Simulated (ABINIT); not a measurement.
# TiTeS (P3m1) in ABINIT: single point with LDA

Aim: the single point of TiTeS with LDA.

Everything below comes from runs of ABINIT 10.8.3 (patched build). Logs are shortened: lines on timing, memory, paths and dates and some standing lists are left out, and cuts for length are marked. The log counts tension as positive stress, the text compression.

### Step 1. The structure

It takes space group P3m1 (No. 156, trigonal). Conventional cell: a = 3.604 Å, b = 3.604 Å, c = 6.526 Å, α = 90.00°, β = 90.00°, γ = 120.00°. Te (site symmetry 3m) is surrounded by 3 Ti at 2.80 Å. Ti (site symmetry 3m) has 3 S at 2.41 Å as nearest neighbours. S (site symmetry 3m) is surrounded by 3 Ti at 2.41 Å.

The cell comes from a database or a generator and needn't be the stable form of this composition.

### Step 2. Single point, LDA

Contents of run.abi:

```
# Pseudopotentials
pp_dirpath "./"
pseudos "Te.upf, Ti.upf, S.upf"

# Structure
acell 3*1.0
rprim
     6.8096304141     0.0000000000     0.0000000000
    -3.4048152070     5.8973129290     0.0000000000
     0.0000000000     0.0000000000    12.3315710623
ntypat 3
znucl 52 22 16
natom 3
typat 1 2 3
xred
     0.0000000000     0.0000000000     0.7470097000
     0.3333333333     0.6666666667     0.0332652300
     0.6666666667     0.3333333333     0.2197240700

# Plane-wave basis
ecut 952.398519 eV

# k points
kptopt 1
ngkpt 7 7 3
nshiftk 1
shiftk 0.0 0.0 0.0

# Exchange and correlation
ixc 7

# Bands and occupations
nband 21
occopt 3
tsmear 0.00183747

# SCF cycle
nstep 100
tolvrs 1.0e-10

# Output
iomode 3
prtwf 0
prteig 0
prtebands 0
prtden 1
prtvha 1
prtvclmb 1
prtpot 1
prtelf 1
```

Potentials or basis: PseudoDojo NC SR LDA v0.4.1 standard.

The run is started by

```
mpirun --bind-to none -np 4 abinit run.abi > log 2>&1
```

run.abo:

```text
.Version 10.8.3 of ABINIT
 Symmetries : space group P3 m 1 (#156); Bravais hP (primitive hexag.)
================================================================================
 Values of the parameters that define the memory need of the present run
     intxc =       0    ionmov =       0      iscf =       7    lmnmax =       6
     lnmax =       6     mgfft =      72  mpssoang =       3    mqgrid =    3285
     natom =       3  nloc_mem =       1    nspden =       1   nspinor =       1
    nsppol =       1      nsym =       6    n1xccc =    2501    ntypat =       3
    occopt =       3   xclevel =       1
       mpw =        4919          nfft =      115200          nkpt =          20
================================================================================
================================================================================

--------------------------------------------------------------------------------
------------- Echo of variables that govern the present computation ------------
--------------------------------------------------------------------------------
 -outvars: echo values of preprocessed input variables --------
            acell      1.0000000000E+00  1.0000000000E+00  1.0000000000E+00 Bohr
              amu      1.27600000E+02  4.78800000E+01  3.20660000E+01
             ecut      3.50000000E+01 Hartree
              ixc           7
         kptrlatt        7    0    0      0    7    0      0    0    3
          kptrlen      3.69947132E+01
            natom           3
            nband          21
            ngfft          40      40      72
             nkpt          20
            nstep         100
             nsym           6
           ntypat           3
           occopt           3
        prtebands           0
           prteig           0
           prtelf           1
           prtpot           1
         prtvclmb           1
           prtvha           1
            prtwf           0
            rprim      6.8096304141E+00  0.0000000000E+00  0.0000000000E+00
                      -3.4048152070E+00  5.8973129290E+00  0.0000000000E+00
                       0.0000000000E+00  0.0000000000E+00  1.2331571062E+01
          spgroup         156
           tolvrs      1.00000000E-10
           tsmear      1.83747000E-03 Hartree
            typat      1  2  3
           xangst      0.0000000000E+00  0.0000000000E+00  4.8746763213E+00
                       1.7639175133E-11  2.0804824036E+00  2.1707513169E-01
                       1.8017506137E+00  1.0402412018E+00  1.4338283978E+00
            xcart      0.0000000000E+00  0.0000000000E+00  9.2118031998E+00
                       3.3333210088E-11  3.9315419527E+00  4.1021254765E-01
                       3.4048152071E+00  1.9657709763E+00  2.7095429833E+00
             xred      0.0000000000E+00  0.0000000000E+00  7.4700970000E-01
                       3.3333333333E-01  6.6666666667E-01  3.3265230000E-02
                       6.6666666667E-01  3.3333333333E-01  2.1972407000E-01
            znucl       52.00000   22.00000   16.00000

================================================================================

 chkinp: Checking input parameters for consistency.

================================================================================
== DATASET  1 ==================================================================

--- !DatasetInfo
iteration_state: {dtset: 1, }
dimensions: {natom: 3, nkpt: 20, mband: 21, nsppol: 1, nspinor: 1, nspden: 1, mpw: 4919, }
cutoff_energies: {ecut:  35.0, pawecutdg:  -1.0, }
electrons: {nelect:   3.40000000E+01, charge:   0.00000000E+00, occopt:   3.00000000E+00, tsmear:   1.83747000E-03, }
meta: {optdriver: 0, ionmov: 0, optcell: 0, iscf: 7, paral_kgb: 0, }
...

 Exchange-correlation functional for the present dataset will be:
  LDA: Perdew-Wang 92 LSD fit to Ceperley-Alder data - ixc=7
  J.P.Perdew and Y.Wang, PRB 45, 13244 (1992)

 Real(R)+Recip(G) space primitive vectors, cartesian coordinates (Bohr,Bohr^-1):
 R(1)=  6.8096304  0.0000000  0.0000000  G(1)=  0.1468508  0.0847844  0.0000000
 R(2)= -3.4048152  5.8973129  0.0000000  G(2)=  0.0000000  0.1695688  0.0000000
 R(3)=  0.0000000  0.0000000 12.3315711  G(3)=  0.0000000  0.0000000  0.0810927
 Unit cell volume ucvol=  4.9521766E+02 bohr^3
 Angles (23,13,12)=  9.00000000E+01  9.00000000E+01  1.20000000E+02 degrees

 getcut: wavevector=  0.0000  0.0000  0.0000  ngfft=  40  40  72
         ecut(hartree)=     35.000   => boxcut(ratio)=   2.19238

--- Pseudopotential description ------------------------------------------------
- pspini: atom type   1  psp file is ./Te.upf
12 -1012 2 -1 1278                            pspcod,pspxc,lmax,lloc,mmax
[... 52 lines left out ...]
   Integrated=    1.7240E+02

--------------------------------------------------------------------------------
 End of ELF section

 Cartesian components of stress tensor (hartree/bohr^3)
  sigma(1 1)=  1.87475797E-04  sigma(3 2)=  0.00000000E+00
  sigma(2 2)=  1.87475797E-04  sigma(3 1)=  0.00000000E+00
  sigma(3 3)=  1.33220035E-04  sigma(2 1)= -7.16999301E-14

--- !ResultsGS
iteration_state: {dtset: 1, }
comment   : Summary of ground state results
lattice_vectors:
- [  6.8096304,   0.0000000,   0.0000000, ]
- [ -3.4048152,   5.8973129,   0.0000000, ]
- [  0.0000000,   0.0000000,  12.3315711, ]
lattice_lengths: [   6.80963,    6.80963,   12.33157, ]
lattice_angles: [ 90.000,  90.000, 120.000, ] # degrees, (23, 13, 12)
lattice_volume:   4.9521766E+02
convergence: {deltae: -2.188E-12, res2:  3.359E-11, residm:  1.297E-04, diffor: null, }
etotal    :  -1.75149669E+02
entropy   :   0.00000000E+00
fermie    :   1.90014920E-01
cartesian_stress_tensor: # hartree/bohr^3
- [  1.87475797E-04,  -7.16999301E-14,   0.00000000E+00, ]
- [ -7.16999301E-14,   1.87475797E-04,   0.00000000E+00, ]
- [  0.00000000E+00,   0.00000000E+00,   1.33220035E-04, ]
pressure_GPa:  -4.9836E+00
xred      :
- [  0.0000E+00,   0.0000E+00,   7.4701E-01, Te]
- [  3.3333E-01,   6.6667E-01,   3.3265E-02, Ti]
- [  6.6667E-01,   3.3333E-01,   2.1972E-01,  S]
cartesian_forces: # hartree/bohr
- [ -0.00000000E+00,  -0.00000000E+00,   4.10942371E-03, ]
- [ -0.00000000E+00,  -0.00000000E+00,   3.44971006E-03, ]
- [ -0.00000000E+00,  -0.00000000E+00,  -7.55913376E-03, ]
force_length_stats: {min:   3.44971006E-03, max:   7.55913376E-03, mean:   5.03942251E-03, }
...

 Integrated electronic density in atomic spheres:
 ------------------------------------------------
 Atom  Sphere_radius  Integrated_density
    1        2.00000         11.98577835
    2        2.00000          9.47642000
    3        2.00000          3.91596370
================================================================================

 ----iterations are completed or convergence reached----

 Mean square residual over all n,k,spin=   12.979E-07; max=  12.973E-05
 reduced coordinates (array xred) for    3 atoms
       0.000000000000      0.000000000000      0.747009700000
       0.333333333333      0.666666666667      0.033265230000
       0.666666666667      0.333333333333      0.219724070000
 rms dE/dt=  3.8104E-02; max dE/dt=  9.3216E-02; dE/dt below (all hartree)
    1       0.000000000000      0.000000000000     -0.050675738277
    2       0.000000000000      0.000000000000     -0.042540432552
    3       0.000000000000      0.000000000000      0.093215907331

 cartesian coordinates (angstrom) at end:
    1      0.00000000000000     0.00000000000000     4.87467632133850
    2      0.00000000001764     2.08048240364886     0.21707513169492
    3      1.80175061369333     1.04024120182443     1.43382839775323

 cartesian forces (hartree/bohr) at end:
    1     -0.00000000000000    -0.00000000000000     0.00410942370510
    2     -0.00000000000000    -0.00000000000000     0.00344971005754
    3     -0.00000000000000    -0.00000000000000    -0.00755913376264
 frms,max,avg= 3.0899185E-03 7.5591338E-03   0.000E+00  0.000E+00  7.123E-09 h/b

 cartesian forces (eV/Angstrom) at end:
    1     -0.00000000000000    -0.00000000000000     0.21131506319553
    2     -0.00000000000000    -0.00000000000000     0.17739122347306
    3     -0.00000000000000    -0.00000000000000    -0.38870628666858
 frms,max,avg= 1.5889000E-01 3.8870629E-01   0.000E+00  0.000E+00  3.663E-07 e/A
 length scales=  1.000000000000  1.000000000000  1.000000000000 bohr
              =  0.529177210544  0.529177210544  0.529177210544 angstroms
 Fermi (or HOMO) energy (hartree) =   0.19001   Average Vxc (hartree)=  -0.37563
 Eigenvalues (hartree) for nkpt=  20  k points:
 kpt#   1, nband= 21, wtk=  0.00680, kpt=  0.0000  0.0000  0.0000 (reduced coord)
  -1.90869   -1.15035   -1.15035   -1.14833   -1.14833   -1.14770   -1.04707   -1.04707
  -1.04613   -0.30479   -0.24228   -0.00143    0.07750    0.07750    0.15230    0.19825
   0.19825    0.22451    0.22451    0.22784    0.31393
      occupation numbers for kpt#   1
   2.00000    2.00000    2.00000    2.00000    2.00000    2.00000    2.00000    2.00000
   2.00000    2.00000    2.00000    2.00000    2.00000    2.00000    2.00000    0.02235
   0.02235    0.00000    0.00000    0.00000    0.00000
 prteigrs : prtvol=0 or 1, do not print more k-points.

--- !EnergyTerms
iteration_state     : {dtset: 1, }
comment             : Components of total free energy in Hartree
kinetic             :  8.39800236171580E+01
hartree             :  5.30726572656058E+01
xc                  : -3.60487897068023E+01
Ewald energy        : -9.62805850762734E+01
psp_core            :  4.09504808982588E+00
local_psp           : -1.57004007431777E+02
non_local_psp       : -2.69636740843484E+01
internal            : -1.75149327326612E+02
'-kT*entropy'       : -3.41378594296814E-04
total_energy        : -1.75149668705206E+02
total_energy_eV     : -4.76606528599297E+03
band_energy         : -2.15806677288993E+01
...

 Cartesian components of stress tensor (hartree/bohr^3)
  sigma(1 1)=  1.87475797E-04  sigma(3 2)=  0.00000000E+00
  sigma(2 2)=  1.87475797E-04  sigma(3 1)=  0.00000000E+00
  sigma(3 3)=  1.33220035E-04  sigma(2 1)= -7.16999301E-14

-Cartesian components of stress tensor (GPa)         [Pressure= -4.9836E+00 GPa]
- sigma(1 1)=  5.51572837E+00  sigma(3 2)=  0.00000000E+00
- sigma(2 2)=  5.51572837E+00  sigma(3 1)=  0.00000000E+00
- sigma(3 3)=  3.91946874E+00  sigma(2 1)= -2.10948477E-09

== END DATASET(S) ==============================================================
================================================================================

 -outvars: echo values of variables after computation  --------
            acell      1.0000000000E+00  1.0000000000E+00  1.0000000000E+00 Bohr
           etotal     -1.7514966871E+02
            fcart     -0.0000000000E+00 -0.0000000000E+00  4.1094237051E-03
                      -0.0000000000E+00 -0.0000000000E+00  3.4497100575E-03
                      -0.0000000000E+00 -0.0000000000E+00 -7.5591337626E-03
            rprim      6.8096304141E+00  0.0000000000E+00  0.0000000000E+00
                      -3.4048152070E+00  5.8973129290E+00  0.0000000000E+00
                       0.0000000000E+00  0.0000000000E+00  1.2331571062E+01
           strten      1.8747579687E-04  1.8747579685E-04  1.3322003475E-04
                       0.0000000000E+00  0.0000000000E+00 -7.1699930111E-14
           xangst      0.0000000000E+00  0.0000000000E+00  4.8746763213E+00
                       1.7639175133E-11  2.0804824036E+00  2.1707513169E-01
                       1.8017506137E+00  1.0402412018E+00  1.4338283978E+00
             xred      0.0000000000E+00  0.0000000000E+00  7.4700970000E-01
                       3.3333333333E-01  6.6666666667E-01  3.3265230000E-02
                       6.6666666667E-01  3.3333333333E-01  2.1972407000E-01
 Calculation completed.
```

Wall time 31 s (4 MPI ranks of Arm Neoverse V2, shared host); peak memory 0.32 GiB.

What came out:

```
Free energy                                           : -4766.0653 eV
Largest force                                         : 0.389 eV/Å
Band gap on the k mesh                                : none (metal or under the smearing width)
Valence electrons inside the program's atomic spheres : Te 11.99; Ti 9.48; S 3.92
```

Forces on the atoms (eV/Å):
```
Te   0.000  0.000  0.211
Ti   0.000  0.000  0.177
S    0.000  0.000 -0.389
```

Levels at points of the mesh, in eV from the Fermi level:
| k point | band 14 | band 15 | band 16 | band 17 | band 18 | band 19 | band 20 | band 21 |
| --- | --- | --- | --- | --- | --- | --- | --- | --- |
| (0.00, 0.00, 0.00) | -3.06 | -1.03 | 0.22 | 0.22 | 0.94 | 0.94 | 1.03 | 3.37 |

Caveat: the cutoff is too short for stress, so the log's stress isn't used.
